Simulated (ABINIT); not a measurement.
# TePdSe: band structure with TB-mBJ

The system is TePdSe.

```
Te Pd Se
1.0
     3.92744    0.00000    0.00000
    -1.96372    3.40126    0.00000
     0.00000    0.00000    5.02889
Te Pd Se
1 1 1
Direct
  0.00000 0.00000 0.73055
  0.33333 0.66667 0.00891
  0.66667 0.33333 0.26054
```

The cell comes from a database or a generator and needn't be the stable form of this composition.

```
Program             : ABINIT 10.8.3 (patched build)
Task                : band structure
Functional          : TB-mBJ
Potentials or basis : JTH PAW LDA v2.0
Cutoff              : 707 eV
k mesh              : 7 × 7 × 4
Occupations         : fermi-dirac, width 0.05 eV
Spin                : no spin polarisation
Fine-grid cutoff    : 1306.15 eV
```

The band gap on the k mesh is none (metal or under the smearing width) and the valence electrons inside the program's atomic spheres are Te 3.08; Pd 16.98; Se 3.90.

Levels at the corners of the path, in eV from the Fermi level:
| point | band 11 | band 12 | band 13 | band 14 | band 15 | band 16 | band 17 | band 18 | band 19 | band 20 |
| --- | --- | --- | --- | --- | --- | --- | --- | --- | --- | --- |
| Γ | -3.42 | -2.32 | -0.38 | -0.38 | 0.85 | 0.85 | 1.49 | 3.99 | 5.87 | 7.62 |
| M | -3.22 | -3.17 | -3.00 | -2.79 | -2.27 | 0.22 | 2.15 | 4.89 | 6.85 | 7.26 |
| K | -3.78 | -3.30 | -1.67 | -1.50 | -1.46 | -0.52 | -0.13 | 4.75 | 7.81 | 8.41 |
| Γ | -3.42 | -2.32 | -0.38 | -0.38 | 0.85 | 0.85 | 1.49 | 3.99 | 5.87 | 7.62 |
| A | -3.45 | -2.21 | -1.10 | -1.10 | -0.99 | 1.90 | 1.90 | 5.82 | 6.81 | 6.81 |
| L | -3.21 | -3.13 | -2.81 | -1.85 | -0.40 | 0.28 | 1.29 | 5.59 | 5.79 | 7.93 |
| H | -3.66 | -3.57 | -3.18 | -2.60 | -2.52 | 1.98 | 2.43 | 7.50 | 7.57 | 8.39 |
| A | -3.45 | -2.21 | -1.10 | -1.10 | -0.99 | 1.90 | 1.90 | 5.82 | 6.81 | 6.81 |

Run time: 16 min on 1 thread of Arm Neoverse V2 (shared host), peak memory 0.25 GiB.

Caveat: the constant c of TB-mBJ comes from the pseudo density here, which moves gaps by up to 0.3 eV between sets of potentials; spin-orbit coupling is left out, which moves the levels of the heavy elements.
